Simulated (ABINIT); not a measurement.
# GaGe3 (Fm-3m) in ABINIT: settings compared

The runs below take GaGe3 through single point, with LDA-PZ, PBEsol.

All numbers are computed with ABINIT 10.8.3 (patched build); they aren't measurements. Logs are shortened: lines on timing, memory, paths and dates and some standing lists are left out, and cuts for length are marked. The log counts tension as positive stress, the text compression.

### 1 The crystal as given

Symmetry: Fm-3m, No. 225, cubic system. Conventional cell: a = 6.774 Å, b = 6.774 Å, c = 6.774 Å, α = 90.00°, β = 90.00°, γ = 90.00°. Around Ge (site symmetry m-3m) lie 8 Ge at 2.93 Å. Ge (site symmetry -43m) is surrounded by 4 Ge at 2.93 Å and 4 Ga at 2.93 Å. Ga (site symmetry m-3m) is surrounded by 8 Ge at 2.93 Å.

The cell comes from a database or a generator and needn't be the stable form of this composition.

### 2 Single point, LDA-PZ, spin-orbit coupling, no magnetisation

The input, run.abi:

```
# Pseudopotentials
pp_dirpath "./"
pseudos "Ge.hgh, Ga.hgh"

# Structure
acell 3*1.0 Angstrom
rprim
     0.0000000000     3.3871670000     3.3871670000
     3.3871670000     0.0000000000     3.3871670000
     3.3871670000     3.3871670000     0.0000000000
ntypat 2
znucl 32 31
natom 4
typat 1 1 1 2
xred
     0.5000000000     0.5000000000     0.5000000000
     0.7500000000     0.7500000000     0.7500000000
     0.2500000000     0.2500000000     0.2500000000
     0.0000000000     0.0000000000     0.0000000000

# Plane-wave basis
ecut 16.0

# k points
kptopt 1
ngkpt 5 5 5
nshiftk 1
shiftk 0.0 0.0 0.0

# Exchange and correlation
ixc 2

# Bands and occupations
nband 24
occopt 3
tsmear 0.05 eV

# Spin
nspinor 2
nspden 1
so_psp 2*1

# SCF cycle
nstep 100
tolvrs 1.0e-10

# Output
iomode 3
prtwf 0
prtden 0
prteig 0
prtebands 0
enunit 1
```

Potentials or basis: HGH LDA.

Run with:

```
$ abinit run.abi > log 2>&1
```

run.abo:

```text
.Version 10.8.3 of ABINIT
 Symmetries : space group Fm -3 m (#225); Bravais cF (face-center cubic)
================================================================================
 Values of the parameters that define the memory need of the present run
     intxc =       0    ionmov =       0      iscf =       7    lmnmax =       9
     lnmax =       9     mgfft =      36  mpssoang =       5    mqgrid =    3001
     natom =       4  nloc_mem =       1    nspden =       1   nspinor =       2
    nsppol =       1      nsym =      48    n1xccc =       0    ntypat =       2
    occopt =       3   xclevel =       1
       mpw =        1639          nfft =       46656          nkpt =          10
================================================================================
================================================================================

--------------------------------------------------------------------------------
------------- Echo of variables that govern the present computation ------------
--------------------------------------------------------------------------------
 -outvars: echo values of preprocessed input variables --------
            acell      1.8897261259E+00  1.8897261259E+00  1.8897261259E+00 Bohr
              amu      7.26100000E+01  6.97230000E+01
             ecut      1.60000000E+01 Hartree
           enunit           1
              ixc           2
         kptrlatt        5    0    0      0    5    0      0    0    5
          kptrlen      4.52606179E+01
            natom           4
            nband          24
            ngfft          36      36      36
             nkpt          10
          nspinor           2
            nstep         100
             nsym          48
           ntypat           2
           occopt           3
           prtden           0
        prtebands           0
           prteig           0
            prtwf           0
            rprim      0.0000000000E+00  3.3871670000E+00  3.3871670000E+00
                       3.3871670000E+00  0.0000000000E+00  3.3871670000E+00
                       3.3871670000E+00  3.3871670000E+00  0.0000000000E+00
          spgroup         225
           tolvrs      1.00000000E-10
           tsmear      1.83746611E-03 Hartree
            typat      1  1  1  2
           xangst      3.3871670000E+00  3.3871670000E+00  3.3871670000E+00
                       5.0807505000E+00  5.0807505000E+00  5.0807505000E+00
                       1.6935835000E+00  1.6935835000E+00  1.6935835000E+00
                       0.0000000000E+00  0.0000000000E+00  0.0000000000E+00
            xcart      6.4008179727E+00  6.4008179727E+00  6.4008179727E+00
                       9.6012269591E+00  9.6012269591E+00  9.6012269591E+00
                       3.2004089864E+00  3.2004089864E+00  3.2004089864E+00
                       0.0000000000E+00  0.0000000000E+00  0.0000000000E+00
             xred      5.0000000000E-01  5.0000000000E-01  5.0000000000E-01
                       7.5000000000E-01  7.5000000000E-01  7.5000000000E-01
                       2.5000000000E-01  2.5000000000E-01  2.5000000000E-01
                       0.0000000000E+00  0.0000000000E+00  0.0000000000E+00
            znucl       32.00000   31.00000

================================================================================

 chkinp: Checking input parameters for consistency.

================================================================================
== DATASET  1 ==================================================================

--- !DatasetInfo
iteration_state: {dtset: 1, }
dimensions: {natom: 4, nkpt: 10, mband: 24, nsppol: 1, nspinor: 2, nspden: 1, mpw: 1639, }
cutoff_energies: {ecut:  16.0, pawecutdg:  -1.0, }
electrons: {nelect:   1.50000000E+01, charge:   0.00000000E+00, occopt:   3.00000000E+00, tsmear:   1.83746611E-03, }
meta: {optdriver: 0, ionmov: 0, optcell: 0, iscf: 7, paral_kgb: 0, }
...

 Exchange-correlation functional for the present dataset will be:
  LDA: Perdew-Zunger-Ceperley-Alder - ixc=2
  J.P.Perdew and A.Zunger, PRB 23, 5048 (1981)

 Real(R)+Recip(G) space primitive vectors, cartesian coordinates (Bohr,Bohr^-1):
 R(1)=  0.0000000  6.4008180  6.4008180  G(1)= -0.0781150  0.0781150  0.0781150
 R(2)=  6.4008180  0.0000000  6.4008180  G(2)=  0.0781150 -0.0781150  0.0781150
 R(3)=  6.4008180  6.4008180  0.0000000  G(3)=  0.0781150  0.0781150 -0.0781150
 Unit cell volume ucvol=  5.2448905E+02 bohr^3
 Angles (23,13,12)=  6.00000000E+01  6.00000000E+01  6.00000000E+01 degrees

 getcut: wavevector=  0.0000  0.0000  0.0000  ngfft=  36  36  36
         ecut(hartree)=     16.000   => boxcut(ratio)=   2.20865
[... 56 lines left out ...]
  sigma(3 3)=  2.61671819E-04  sigma(2 1)=  0.00000000E+00

--- !ResultsGS
iteration_state: {dtset: 1, }
comment   : Summary of ground state results
lattice_vectors:
- [  0.0000000,   6.4008180,   6.4008180, ]
- [  6.4008180,   0.0000000,   6.4008180, ]
- [  6.4008180,   6.4008180,   0.0000000, ]
lattice_lengths: [   9.05212,    9.05212,    9.05212, ]
lattice_angles: [ 60.000,  60.000,  60.000, ] # degrees, (23, 13, 12)
lattice_volume:   5.2448905E+02
convergence: {deltae: -8.215E-09, res2:  3.225E-11, residm:  3.139E-05, diffor: null, }
etotal    :  -1.41968397E+01
entropy   :   0.00000000E+00
fermie    :   2.00876952E-01
cartesian_stress_tensor: # hartree/bohr^3
- [  2.61671819E-04,   0.00000000E+00,   0.00000000E+00, ]
- [  0.00000000E+00,   2.61671819E-04,   0.00000000E+00, ]
- [  0.00000000E+00,   0.00000000E+00,   2.61671819E-04, ]
pressure_GPa:  -7.6987E+00
xred      :
- [  5.0000E-01,   5.0000E-01,   5.0000E-01, Ge]
- [  7.5000E-01,   7.5000E-01,   7.5000E-01, Ge]
- [  2.5000E-01,   2.5000E-01,   2.5000E-01, Ge]
- [  0.0000E+00,   0.0000E+00,   0.0000E+00, Ga]
cartesian_forces: # hartree/bohr
- [ -0.00000000E+00,  -0.00000000E+00,  -0.00000000E+00, ]
- [ -0.00000000E+00,  -0.00000000E+00,  -0.00000000E+00, ]
- [ -0.00000000E+00,  -0.00000000E+00,  -0.00000000E+00, ]
- [ -0.00000000E+00,  -0.00000000E+00,  -0.00000000E+00, ]
force_length_stats: {min:   0.00000000E+00, max:   0.00000000E+00, mean:   0.00000000E+00, }
...

 Integrated electronic density in atomic spheres:
 ------------------------------------------------
 Atom  Sphere_radius  Integrated_density
    1        2.00000          1.60037544
    2        2.00000          1.59928932
    3        2.00000          1.59928932
    4        2.00000          1.02730797
================================================================================

 ----iterations are completed or convergence reached----

 Mean square residual over all n,k,spin=   23.083E-08; max=  31.389E-06
 reduced coordinates (array xred) for    4 atoms
       0.500000000000      0.500000000000      0.500000000000
       0.750000000000      0.750000000000      0.750000000000
       0.250000000000      0.250000000000      0.250000000000
       0.000000000000      0.000000000000      0.000000000000
 rms dE/dt=  0.0000E+00; max dE/dt=  0.0000E+00; dE/dt below (all hartree)
    1       0.000000000000      0.000000000000      0.000000000000
    2       0.000000000000      0.000000000000      0.000000000000
    3       0.000000000000      0.000000000000      0.000000000000
    4       0.000000000000      0.000000000000      0.000000000000

 cartesian coordinates (angstrom) at end:
    1      3.38716700000000     3.38716700000000     3.38716700000000
    2      5.08075050000000     5.08075050000000     5.08075050000000
    3      1.69358350000000     1.69358350000000     1.69358350000000
    4      0.00000000000000     0.00000000000000     0.00000000000000

 cartesian forces (hartree/bohr) at end:
    1     -0.00000000000000    -0.00000000000000    -0.00000000000000
    2     -0.00000000000000    -0.00000000000000    -0.00000000000000
    3     -0.00000000000000    -0.00000000000000    -0.00000000000000
    4     -0.00000000000000    -0.00000000000000    -0.00000000000000
 frms,max,avg= 0.0000000E+00 0.0000000E+00   0.000E+00  0.000E+00  0.000E+00 h/b

 cartesian forces (eV/Angstrom) at end:
    1     -0.00000000000000    -0.00000000000000    -0.00000000000000
    2     -0.00000000000000    -0.00000000000000    -0.00000000000000
    3     -0.00000000000000    -0.00000000000000    -0.00000000000000
    4     -0.00000000000000    -0.00000000000000    -0.00000000000000
 frms,max,avg= 0.0000000E+00 0.0000000E+00   0.000E+00  0.000E+00  0.000E+00 e/A
 length scales=  1.889726125908  1.889726125908  1.889726125908 bohr
              =  1.000000000000  1.000000000000  1.000000000000 angstroms
 Fermi (or HOMO) energy (eV) =   5.46614   Average Vxc (eV)=  -9.42943
 Eigenvalues (   eV  ) for nkpt=  10  k points:
 kpt#   1, nband= 24, wtk=  0.00800, kpt=  0.0000  0.0000  0.0000 (reduced coord)
  -7.31597   -7.31597   -0.68695   -0.68695    0.41667    0.41667    3.47289    3.47289
   3.65831    3.65831    3.65831    3.65831    3.78165    3.78165    3.79505    3.79505
   3.96754    3.96754    3.96754    3.96754    5.25055    5.25057    5.48856    5.48856
 prteigrs : prtvol=0 or 1, do not print more k-points.

--- !EnergyTerms
iteration_state     : {dtset: 1, }
comment             : Components of total free energy in Hartree
kinetic             :  5.24058206052693E+00
hartree             :  2.02038478959665E-01
xc                  : -4.19345198685598E+00
Ewald energy        : -1.60986849718365E+01
psp_core            :  7.97843426713124E-01
local_psp           : -1.43596980573637E+00
non_local_psp       :  1.29167862627478E+00
internal            : -1.41959641719543E+01
'-kT*entropy'       : -8.75566140478356E-04
total_energy        : -1.41968397380948E+01
total_energy_eV     : -3.86315689585589E+02
band_energy         :  3.51411758367575E-02
...

 Cartesian components of stress tensor (hartree/bohr^3)
  sigma(1 1)=  2.61671819E-04  sigma(3 2)=  0.00000000E+00
  sigma(2 2)=  2.61671819E-04  sigma(3 1)=  0.00000000E+00
  sigma(3 3)=  2.61671819E-04  sigma(2 1)=  0.00000000E+00

-Cartesian components of stress tensor (GPa)         [Pressure= -7.6987E+00 GPa]
- sigma(1 1)=  7.69865071E+00  sigma(3 2)=  0.00000000E+00
- sigma(2 2)=  7.69865071E+00  sigma(3 1)=  0.00000000E+00
- sigma(3 3)=  7.69865071E+00  sigma(2 1)=  0.00000000E+00

== END DATASET(S) ==============================================================
================================================================================

 -outvars: echo values of variables after computation  --------
            acell      1.8897261259E+00  1.8897261259E+00  1.8897261259E+00 Bohr
           etotal     -1.4196839738E+01
            fcart     -0.0000000000E+00 -0.0000000000E+00 -0.0000000000E+00
                      -0.0000000000E+00 -0.0000000000E+00 -0.0000000000E+00
                      -0.0000000000E+00 -0.0000000000E+00 -0.0000000000E+00
                      -0.0000000000E+00 -0.0000000000E+00 -0.0000000000E+00
            rprim      0.0000000000E+00  3.3871670000E+00  3.3871670000E+00
                       3.3871670000E+00  0.0000000000E+00  3.3871670000E+00
                       3.3871670000E+00  3.3871670000E+00  0.0000000000E+00
           strten      2.6167181910E-04  2.6167181910E-04  2.6167181910E-04
                       0.0000000000E+00  0.0000000000E+00  0.0000000000E+00
           xangst      3.3871670000E+00  3.3871670000E+00  3.3871670000E+00
                       5.0807505000E+00  5.0807505000E+00  5.0807505000E+00
                       1.6935835000E+00  1.6935835000E+00  1.6935835000E+00
                       0.0000000000E+00  0.0000000000E+00  0.0000000000E+00
             xred      5.0000000000E-01  5.0000000000E-01  5.0000000000E-01
                       7.5000000000E-01  7.5000000000E-01  7.5000000000E-01
                       2.5000000000E-01  2.5000000000E-01  2.5000000000E-01
                       0.0000000000E+00  0.0000000000E+00  0.0000000000E+00
 Calculation completed.
```

It took 34 s on 1 thread of Intel Xeon Platinum 8488C (Sapphire Rapids), shared host; peak memory 0.07 GiB.

What came out:

```yaml
Free_energy: -386.3157 eV
Pressure: -7.7 GPa
Band_gap_on_the_k_mesh: none (metal or under the smearing width)
Valence_electrons_inside_the_program's_atomic_spheres: Ge 1.60; Ga 1.03
```

Caveat: HGH potentials are hard and often keep d shells in the core, so these values are rough.

### 3 Single point, PBEsol (cell squeezed)

The input, run.abi:

```
# Pseudopotentials
pp_dirpath "./"
pseudos "Ge.upf, Ga.upf"

# Structure
acell 3*1.0 Angstrom
rprim
     0.0000000000     3.3413888613     3.3413888613
     3.3413888613     0.0000000000     3.3413888613
     3.3413888613     3.3413888613     0.0000000000
ntypat 2
znucl 32 31
natom 4
typat 1 1 1 2
xred
     0.5000000000     0.5000000000     0.5000000000
     0.7500000000     0.7500000000     0.7500000000
     0.2500000000     0.2500000000     0.2500000000
     0.0000000000     0.0000000000     0.0000000000
chkprim 0
chksymtnons 0
tolsym 1.0e-6

# Plane-wave basis
ecut 36.0

# k points
kptopt 1
ngkpt 5 5 5
nshiftk 1
shiftk 0.0 0.0 0.0

# Exchange and correlation
ixc -116133

# Bands and occupations
nband 33
occopt 3
tsmear 0.05 eV

# SCF cycle
nstep 100
tolvrs 1.0e-10

# Output
iomode 3
prtwf 0
prtden 0
prteig 0
prtebands 0
enunit 2
```

Potentials or basis: PseudoDojo NC SR PBEsol v0.4.1 standard.

Run with:

```
$ abinit run.abi > log 2>&1
```

It took 48 s on 1 thread of AMD EPYC 9R45 (Zen 5), shared host; peak memory 0.12 GiB.

It converged, with:

| Property | Result |
| --- | --- |
| Free energy | -9358.5580 eV |
| Pressure | -4.5 GPa |
| Band gap on the k mesh | none (metal or under the smearing width) |
| Valence electrons inside the program's atomic spheres | Ge 11.46, 11.44; Ga 10.77 |

Levels at points of the mesh, in eV from the Fermi level:
```
           k point  band 26  band 27  band 28  band 29  band 30  band 31
(0.00, 0.00, 0.00)    -1.98    -1.70    -1.70    -1.70    -1.28    -0.09
```
